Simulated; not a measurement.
# C₃H₉Cl₃SiSn: single points with varied inputs, part 2 of 2

Gaussian basis; the settings change from run to run. Earlier steps stand in the parts before.

### Step 9. PBE/def2-SVP

This run has charge +1, multiplicity 2, density fitting with def2-universal-jkfit, a point charge of 2.00 e beside it, relativity set to none, high accuracy.

Contents of in.yaml:

```yaml
crystal:
  periodic: [false, false, false]
  atoms:
    - {symbol: C, position_ang: [0.581000, -1.363425, -1.329303]}
    - {symbol: Si, position_ang: [0.107591, -0.316131, 0.138969]}
    - {symbol: C, position_ang: [1.553767, 0.088141, 1.244377]}
    - {symbol: C, position_ang: [-1.359848, -0.988173, 1.072669]}
    - {symbol: Sn, position_ang: [-0.670920, 1.947750, -0.842221]}
    - {symbol: Cl, position_ang: [-1.343841, 3.487905, 0.773974]}
    - {symbol: Cl, position_ang: [0.971378, 3.052572, -2.074665]}
    - {symbol: Cl, position_ang: [-2.488211, 1.768680, -2.292092]}
    - {symbol: H, position_ang: [1.389827, -0.903072, -1.900774]}
    - {symbol: H, position_ang: [0.923371, -2.345357, -0.987801]}
    - {symbol: H, position_ang: [-0.268440, -1.515260, -1.998707]}
    - {symbol: H, position_ang: [1.260972, 0.767047, 2.048167]}
    - {symbol: H, position_ang: [2.365537, 0.553547, 0.681228]}
    - {symbol: H, position_ang: [1.939303, -0.829687, 1.699313]}
    - {symbol: H, position_ang: [-1.102522, -1.952910, 1.521087]}
    - {symbol: H, position_ang: [-2.215326, -1.139999, 0.410994]}
    - {symbol: H, position_ang: [-1.662838, -0.312126, 1.875087]}
basis:
  gaussian: {orbitals: def2-SVP, fitting: {mean_field: def2-universal-jkfit}, point_charges: [{charge: 2.00, position_ang: [5.034, 0.493, 0.427]}]}
total_charge: 1
magnetization: {spin_polarized: true, initial_magnetization: 1}
hamiltonian: {xc: {name: PBE}, pseudopotentials: {relativity: none}}
accuracy: high
```

The run is started by

```console
dft run in.yaml --threads 4 --pin off --events-out ev --progress --plain --max-ram 46080MiB --backend cpu
```

What it wrote:

```text
Functional definition: PBE
  name "PBE"
  cite "Perdew, Burke & Ernzerhof, Phys. Rev. Lett. 77, 3865 (1996) doi:10.1103/PhysRevLett.77.3865"
  parent pbe
  parameter kappa = 0.804
  parameter beta = 0.06672455060314922
  exchange = pbe_x(kappa = kappa, mu = beta*pi^2/3)
  correlation = pbe_c(beta = beta)
1117 factors; integrals over basis functions are off by at most 2.3e-1 eV
mean field evaluation 1: about -54458.7142 eV, gradient 7.1e1 eV
mean field evaluation 2: about -54339.5598 eV, gradient 1.3e2 eV
mean field evaluation 4: about -54478.7559 eV, gradient 2.9e1 eV
mean field evaluation 8: about -54485.2263 eV, gradient 6.7e0 eV
mean field evaluation 16: about -54485.6415 eV, gradient 5.7e-3 eV
mean field evaluation 32: about -54485.6415 eV, gradient 3.2e-7 eV
mean field evaluation 64: about -54485.0331 eV, gradient 3.2e0 eV
mean field -54485.64149897 eV, -2002.3103933927 hartree, gradient 3.3e-8 eV, S^2 0.751731; 10 other end points of the search recorded, 0 dependent functions left out
reference -54485.64150363 eV, -2002.3103935641 hartree; 57, 56 occupied and 128, 129 virtual orbitals, 1117 factors
Total energy: -54485.64150363 eV, -2002.3103935641 hartree
```

Wall time 44 s (4 threads of AMD EPYC 7R13, shared host).

⟨S²⟩ 0.752.

### Step 10. SVWN5/STO-3G

Options: high accuracy.

Edit in.yaml of step 9 so:

```diff
@@ -21,6 +21,5 @@
 basis:
-  gaussian: {orbitals: def2-SVP, fitting: {mean_field: def2-universal-jkfit}, point_charges: [{charge: 2.00, position_ang: [5.034, 0.493, 0.427]}]}
-total_charge: 1
-magnetization: {spin_polarized: true, initial_magnetization: 1}
-hamiltonian: {xc: {name: PBE}, pseudopotentials: {relativity: none}}
+  gaussian: {orbitals: STO-3G}
+hamiltonian: {xc: {name: SVWN5}}
 accuracy: high
+output: {forces: true}
```

Same command.

What it wrote, cut to the lines that bear on the results:

```text
Functional definition: SVWN5
  name "SVWN5"
  cite "Dirac, Proc. Camb. Phil. Soc. 26, 376 (1930) doi:10.1017/S0305004100016108"
  cite "Slater, Phys. Rev. 81, 385 (1951) doi:10.1103/PhysRev.81.385"
  cite "Vosko, Wilk & Nusair, Can. J. Phys. 58, 1200 (1980) doi:10.1139/p80-159"
[...]
1923 factors; integrals over basis functions are off by at most 2.8e-8 eV
[...]
mean field -210153.23600275 eV, -7722.9889761215 hartree, gradient 2.6e-8 eV, S^2 0.000000; 0 other end points of the search recorded, 0 dependent functions left out
[...]
reference -210153.23600616 eV, -7722.9889762469 hartree; 71, 71 occupied and 16, 16 virtual orbitals, 1923 factors
Total energy: -210153.23600616 eV, -7722.9889762469 hartree
Atom 0 at     0.581000    -1.363425    -1.329303 Å, force     0.007359    -0.080360     0.380808 eV/Å
[...]
Atom 7 at    -2.488211     1.768680    -2.292092 Å, force     0.350331     0.046660     0.277685 eV/Å
Atom 8 at     1.389827    -0.903072    -1.900774 Å, force     0.182505     0.109083    -0.106501 eV/Å
Atom 9 at     0.923371    -2.345357    -0.987801 Å, force     0.073077    -0.196448    -0.012002 eV/Å
Atom 10 at    -0.268440    -1.515260    -1.998707 Å, force    -0.197350    -0.031340    -0.129073 eV/Å
Atom 11 at     1.260972     0.767047     2.048167 Å, force    -0.082570     0.139218     0.173946 eV/Å
Atom 12 at     2.365537     0.553547     0.681228 Å, force     0.170414     0.090404    -0.139067 eV/Å
Atom 13 at     1.939303    -0.829687     1.699313 Å, force     0.122503    -0.123212     0.118000 eV/Å
Atom 14 at    -1.102522    -1.952910     1.521087 Å, force    -0.024689    -0.177489     0.109518 eV/Å
Atom 15 at    -2.215326    -1.139999     0.410994 Å, force    -0.172717    -0.036584    -0.159283 eV/Å
Atom 16 at    -1.662838    -0.312126     1.875087 Å, force    -0.046170     0.152912     0.176065 eV/Å
Dipole moment:     0.360216    -1.047578     0.453160 e Å
```

It took 9.1 s on 4 threads of AMD EPYC 7R13, shared host.

Largest force 1.440 eV/Å, dipole 5.75 D.

### Step 11. The runs in one table

```tsv
level	charge	multiplicity	geometry	functions	energy (eV)	time
LC-wPBE/def2-TZVPD	0	1	shaken	429	-54512.146	18 s
SPW92/def2-mTZVPP	0	1	relaxed, point charge	246	-54349.626	5 s
LC-wPBE/ANO-RCC-VTZP	0	3	relaxed	420	-216886.413	26 s
PBEsol/ANO-RCC-VTZP	0	1	relaxed	420	-216719.322	14 s
HSE06/def2-SVP	0	3	relaxed	185	-54499.057	67 s
B3LYP/def2-TZVP	0	1	relaxed	345	-54666.524	6 s
wB97M-V/def2-SVP	1	2	relaxed	185	-54508.300	64 s
PBE/def2-SVP	1	2	relaxed, point charge	185	-54485.642	44 s
SVWN5/STO-3G	0	1	relaxed	87	-210153.236	9.1 s
```

### Step 12. Results

This closing draws on all 2 parts.

```
                                         quantity                   value
                                             runs                       9
                                         quickest  SPW92/def2-mTZVPP, 5 s
                                          slowest    HSE06/def2-SVP, 67 s
spread of total energies, same state and geometry             162052.8 eV
                  dipole, same state and geometry          5.75 to 6.27 D
```

In words: Run time spans a factor of 13, from SPW92/def2-mTZVPP to HSE06/def2-SVP. The jobs differ in tasks and options as well as level. Total energies at one charge and spin differ by 162053 eV between levels, so only differences within one level mean anything. Some of these runs are scalar-relativistic and others not, which shifts the totals of all-electron atoms past neon by several eV an atom and more; core potentials, where a basis has them, take the core out of the total altogether. At the PBE0-D4/def2-TZVP geometry and in the same state, the sound runs without point charges leave forces up to 1.44 eV/Å (SVWN5/STO-3G), against 28.6 eV/Å where the atoms were moved.
